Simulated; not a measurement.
# IO radical: geometry and frequencies at several levels

Wanted for IO radical: geometry and frequencies at several levels. Spin multiplicity 2.

Method: the levels named in each step.

**The experiment to reproduce.**

Liu, Meijer, Perez-Rios, Phys. Chem. Chem. Phys. 22 (2020) 24191 reports, for the gas of IO: dipole moment 2.45 D.

The results are compared with them further down.

### 1 The system as given

Bond lengths: O1–I2 1.819 Å.

Structure file:

```xyz
2

O     0.0000    0.0000    0.0000
I     0.0000    0.0000    1.8193
```

### 2 A rough first relaxation, PBE-D4/def2-SVP

This run stands in another session on the same molecule. It ended at:

```xyz
2

O     0.0000    0.0000   -0.0603
I     0.0000    0.0000    1.8796
```

### 3 Relaxation, PBE0-D4/def2-TZVPP

This run stands in another session on the same molecule. It ended at:

```xyz
2

O     0.0000    0.0000   -0.0238
I     0.0000    0.0000    1.8431
```

### 4 Frequencies, PBE0-D4/def2-TZVPP

input.yaml reads:

```yaml
crystal:
  periodic: [false, false, false]
  atoms:
    - { symbol: O, position_ang: [0.0, 0.0, -0.02383203] }
    - { symbol: I, position_ang: [0.0, 0.0, 1.84313203] }
magnetization:
  spin_polarized: true
  initial_magnetization: 1
basis:
  gaussian: { orbitals: def2-TZVPP }
hamiltonian:
  xc: pbe0
  dispersion: d4
phonons: {}
```

The run is started by

```bash
$ dft run input.yaml --threads 2 --pin off --max-ram 5120MiB --backend cpu --events-out ev --progress --plain --runs-dir out
```

Output, cut to the lines that bear on the results:

```text
Warning: RAYON_NUM_THREADS=2 ignored (pool sized by the plan → 2); use --threads N
[...]
Functional definition: PBE0
[...]
569 factors; their error is unknown
[...]
mean field -10144.49704251 eV, -372.8033901254 hartree, gradient 6.9e-5 eV, S^2 0.757686; 0 other end points of the search recorded, 0 dependent functions left out
[...]
reference -10144.49706033 eV, -372.8033907800 hartree; 17, 16 occupied and 64, 65 virtual orbitals, 569 factors
[...]
569 factors; their error is unknown
mean field -10144.49704252 eV, -372.8033901254 hartree, gradient 2.9e-6 eV, S^2 0.757687; 0 other end points of the search recorded, 0 dependent functions left out
[...]
reference -10144.49706033 eV, -372.8033907800 hartree; 17, 16 occupied and 64, 65 virtual orbitals, 569 factors
[...]
569 factors; their error is unknown
[...]
mean field -10144.49704252 eV, -372.8033901254 hartree, gradient 2.9e-6 eV, S^2 0.757687; 0 other end points of the search recorded, 0 dependent functions left out
[...]
reference -10144.49706033 eV, -372.8033907800 hartree; 17, 16 occupied and 64, 65 virtual orbitals, 569 factors
[...]
569 factors; their error is unknown
mean field -10144.49704252 eV, -372.8033901254 hartree, gradient 2.9e-6 eV, S^2 0.757687; 0 other end points of the search recorded, 0 dependent functions left out
[...]
reference -10144.49706033 eV, -372.8033907800 hartree; 17, 16 occupied and 64, 65 virtual orbitals, 569 factors
[...]
569 factors; their error is unknown
[...]
reference -10144.49706033 eV, -372.8033907800 hartree; 17, 16 occupied and 64, 65 virtual orbitals, 569 factors
[...]
569 factors; their error is unknown
mean field -10144.49704252 eV, -372.8033901254 hartree, gradient 2.9e-6 eV, S^2 0.757687; 0 other end points of the search recorded, 0 dependent functions left out
[...]
reference -10144.49706033 eV, -372.8033907800 hartree; 17, 16 occupied and 64, 65 virtual orbitals, 569 factors
[...]
569 factors; their error is unknown
[...]
mean field -10144.49704252 eV, -372.8033901254 hartree, gradient 2.9e-6 eV, S^2 0.757687; 0 other end points of the search recorded, 0 dependent functions left out
[...]
reference -10144.49706033 eV, -372.8033907800 hartree; 17, 16 occupied and 64, 65 virtual orbitals, 569 factors
[...]
569 factors; their error is unknown
mean field -10144.49696534 eV, -372.8033872891 hartree, gradient 2.9e-6 eV, S^2 0.757709; 0 other end points of the search recorded, 0 dependent functions left out
[...]
reference -10144.49698315 eV, -372.8033879436 hartree; 17, 16 occupied and 64, 65 virtual orbitals, 569 factors
[...]
569 factors; their error is unknown
mean field -10144.49696089 eV, -372.8033871256 hartree, gradient 2.8e-6 eV, S^2 0.757664; 0 other end points of the search recorded, 0 dependent functions left out
[...]
reference -10144.49697870 eV, -372.8033877803 hartree; 17, 16 occupied and 64, 65 virtual orbitals, 569 factors
Total energy: -10144.51704053 eV, -372.8041250390 hartree
Atom 0 at     0.000000     0.000000    -0.023832 Å, force    -0.000000    -0.000000    -0.000005 eV/Å
Atom 1 at     0.000000     0.000000     1.843132 Å, force     0.000000     0.000000     0.000005 eV/Å
Dipole moment:    -0.000000     0.000000     0.491582 e Å
Vibrations: 697.38 cm⁻¹, zero-point energy 0.043232 eV
```

It took 11 s on 2 threads of Arm Neoverse V1, shared host; peak memory 0.14 GiB.

Harmonic frequencies (cm⁻¹; negative: imaginary): 697.

### 5 Relaxation, PBE-D4/def2-TZVPP

Changes to input.yaml since step 4:

```diff
@@ -11,4 +11,6 @@
 hamiltonian:
-  xc: pbe0
+  xc: pbe
   dispersion: d4
-phonons: {}
+relax:
+  f_tol: 0.002
+  max_steps: 150
```

The run is started by

```bash
$ dft run input.yaml --threads 2 --pin off --max-ram 5120MiB --backend cpu --events-out ev --progress --plain --runs-dir out
```

Output, cut to the lines that bear on the results:

```text
Warning: RAYON_NUM_THREADS=2 ignored (pool sized by the plan → 2); use --threads N
[...]
Functional definition: PBE
[...]
518 factors; their error is unknown
[...]
mean field -10144.18321601 eV, -372.7918572139 hartree, gradient 1.8e-5 eV, S^2 0.752975; 1 other end points of the search recorded, 0 dependent functions left out
[...]
reference -10144.18323974 eV, -372.7918580860 hartree; 17, 16 occupied and 64, 65 virtual orbitals, 518 factors
relax step   1: F+E_penalty+E_count = -10144.20744097 eV  Δ(F+E_penalty+E_count) = +0.000e0 eV  max|allowed force component| = 5.410e-1 eV/Å  Δτ_max = 0.0000 Å  (58 SCF iters, accepted)
[...]
relax step   3: F+E_penalty+E_count = -10144.21300363 eV  Δ(F+E_penalty+E_count) = -3.222e-4 eV  max|allowed force component| = 3.240e-3 eV/Å  Δτ_max = 0.0025 Å  (34 SCF iters, accepted)
[...]
relax step   4: F+E_penalty+E_count = -10144.21300383 eV  Δ(F+E_penalty+E_count) = -1.996e-7 eV  max|allowed force component| = 8.698e-4 eV/Å  Δτ_max = 0.0001 Å  (22 SCF iters, accepted)
518 factors; their error is unknown
[...]
mean field -10144.18880176 eV, -372.7920624865 hartree, gradient 1.3e-5 eV, S^2 0.753066; 2 other end points of the search recorded, 0 dependent functions left out
[...]
reference -10144.18882547 eV, -372.7920633579 hartree; 17, 16 occupied and 64, 65 virtual orbitals, 518 factors
Total energy: -10144.21302754 eV, -372.7929527677 hartree
Atom 0 at    -0.000000    -0.000000    -0.034330 Å, force    -0.000000    -0.000000     0.000870 eV/Å
Atom 1 at     0.000000     0.000000     1.853630 Å, force     0.000000     0.000000    -0.000870 eV/Å
Dipole moment:    -0.000000     0.000000     0.519885 e Å
```

It took 4.9 s on 2 threads of Arm Neoverse V1, shared host; peak memory 0.12 GiB.

Relaxation path:

```
step  E - E(step 1) (eV)  largest force component (eV/Å)
   1              0.0000                          0.5410
   2             -0.0052                          0.1266
   3             -0.0056                          0.0032
   4             -0.0056                          0.0009
```

Step 1 is the start.

Before: Bond lengths: O1–I2 1.867 Å.

After: Bond lengths: O1–I2 1.888 Å.

### 6 Frequencies, PBE-D4/def2-TZVPP

input.yaml reads:

```yaml
crystal:
  periodic: [false, false, false]
  atoms:
    - { symbol: O, position_ang: [0.0, 0.0, -0.03432993] }
    - { symbol: I, position_ang: [0.0, 0.0, 1.85362993] }
magnetization:
  spin_polarized: true
  initial_magnetization: 1
basis:
  gaussian: { orbitals: def2-TZVPP }
hamiltonian:
  xc: pbe
  dispersion: d4
phonons: {}
```

The run is started by

```bash
$ dft run input.yaml --threads 2 --pin off --max-ram 5120MiB --backend cpu --events-out ev --progress --plain --runs-dir out
```

Output, cut to the lines that bear on the results:

```text
Warning: RAYON_NUM_THREADS=2 ignored (pool sized by the plan → 2); use --threads N
[...]
[... 1 set-up line as earlier in the session ...]
[...]
518 factors; their error is unknown
[...]
mean field -10144.18880176 eV, -372.7920624865 hartree, gradient 2.4e-5 eV, S^2 0.753066; 1 other end points of the search recorded, 0 dependent functions left out
[...]
reference -10144.18882547 eV, -372.7920633579 hartree; 17, 16 occupied and 64, 65 virtual orbitals, 518 factors
[...]
518 factors; their error is unknown
[...]
mean field -10144.18880176 eV, -372.7920624865 hartree, gradient 3.2e-7 eV, S^2 0.753066; 0 other end points of the search recorded, 0 dependent functions left out
[...]
reference -10144.18882547 eV, -372.7920633579 hartree; 17, 16 occupied and 64, 65 virtual orbitals, 518 factors
[...]
518 factors; their error is unknown
[...]
reference -10144.18882547 eV, -372.7920633579 hartree; 17, 16 occupied and 64, 65 virtual orbitals, 518 factors
[...]
518 factors; their error is unknown
mean field -10144.18872654 eV, -372.7920597222 hartree, gradient 9.9e-7 eV, S^2 0.753078; 0 other end points of the search recorded, 0 dependent functions left out
[...]
reference -10144.18875025 eV, -372.7920605936 hartree; 17, 16 occupied and 64, 65 virtual orbitals, 518 factors
[...]
518 factors; their error is unknown
mean field -10144.18872466 eV, -372.7920596531 hartree, gradient 1.0e-6 eV, S^2 0.753055; 0 other end points of the search recorded, 0 dependent functions left out
[...]
reference -10144.18874837 eV, -372.7920605246 hartree; 17, 16 occupied and 64, 65 virtual orbitals, 518 factors
Total energy: -10144.21302754 eV, -372.7929527677 hartree
Atom 0 at     0.000000     0.000000    -0.034330 Å, force    -0.000000    -0.000000     0.000868 eV/Å
Atom 1 at     0.000000     0.000000     1.853630 Å, force     0.000000     0.000000    -0.000868 eV/Å
Dipole moment:     0.000000     0.000000     0.519884 e Å
Vibrations: 683.00 cm⁻¹, zero-point energy 0.042340 eV
```

It took 8.8 s on 2 threads of Arm Neoverse V1, shared host; peak memory 0.12 GiB.

Harmonic frequencies (cm⁻¹; negative: imaginary): 683.

### 7 Relaxation, r2SCAN-D4/def2-TZVPP

input.yaml reads:

```yaml
crystal:
  periodic: [false, false, false]
  atoms:
    - { symbol: O, position_ang: [0.0, 0.0, -0.02383203] }
    - { symbol: I, position_ang: [0.0, 0.0, 1.84313203] }
magnetization:
  spin_polarized: true
  initial_magnetization: 1
basis:
  gaussian: { orbitals: def2-TZVPP }
hamiltonian:
  xc: r2scan
  dispersion: d4
relax:
  f_tol: 0.002
  max_steps: 150
```

The run is started by

```bash
$ dft run input.yaml --threads 2 --pin off --max-ram 5120MiB --backend cpu --events-out ev --progress --plain --runs-dir out
```

Output, cut to the lines that bear on the results:

```text
Warning: RAYON_NUM_THREADS=2 ignored (pool sized by the plan → 2); use --threads N
[...]
Functional definition: r2SCAN
[...]
518 factors; their error is unknown
[...]
mean field -10148.56667551 eV, -372.9529463793 hartree, gradient 2.4e-5 eV, S^2 0.757442; 1 other end points of the search recorded, 0 dependent functions left out
[...]
reference -10148.56668448 eV, -372.9529467092 hartree; 17, 16 occupied and 64, 65 virtual orbitals, 518 factors
relax step   1: F+E_penalty+E_count = -10148.57145577 eV  Δ(F+E_penalty+E_count) = +0.000e0 eV  max|allowed force component| = 2.763e-1 eV/Å  Δτ_max = 0.0000 Å  (62 SCF iters, accepted)
[...]
relax step   2: F+E_penalty+E_count = -10148.57284413 eV  Δ(F+E_penalty+E_count) = -1.388e-3 eV  max|allowed force component| = 6.841e-2 eV/Å  Δτ_max = 0.0040 Å  (39 SCF iters, accepted)
[...]
relax step   3: F+E_penalty+E_count = -10148.57293772 eV  Δ(F+E_penalty+E_count) = -9.359e-5 eV  max|allowed force component| = 9.994e-4 eV/Å  Δτ_max = 0.0014 Å  (39 SCF iters, accepted)
518 factors; their error is unknown
[...]
mean field -10148.56815877 eV, -372.9530008882 hartree, gradient 3.1e-5 eV, S^2 0.757528; 3 other end points of the search recorded, 0 dependent functions left out
[...]
reference -10148.56816775 eV, -372.9530012181 hartree; 17, 16 occupied and 64, 65 virtual orbitals, 518 factors
Total energy: -10148.57294670 eV, -372.9531768413 hartree
Atom 0 at    -0.000000    -0.000000    -0.029229 Å, force    -0.000000     0.000000    -0.001000 eV/Å
Atom 1 at     0.000000     0.000000     1.848529 Å, force     0.000000    -0.000000     0.001000 eV/Å
Dipole moment:     0.000000     0.000000     0.488431 e Å
```

Wall time 9.3 s (2 threads of Arm Neoverse V1, shared host); peak memory 0.15 GiB.

The steps of the relaxation:

```
step  energy from step 1 (eV)  largest force component (eV/Å)
   1                   0.0000                          0.2763
   2                  -0.0014                          0.0684
   3                  -0.0015                          0.0010
```

Step 1 is the start.

Before: Bond lengths: O1–I2 1.867 Å.

After: Bond lengths: O1–I2 1.878 Å.

[end of part 1 of 2]
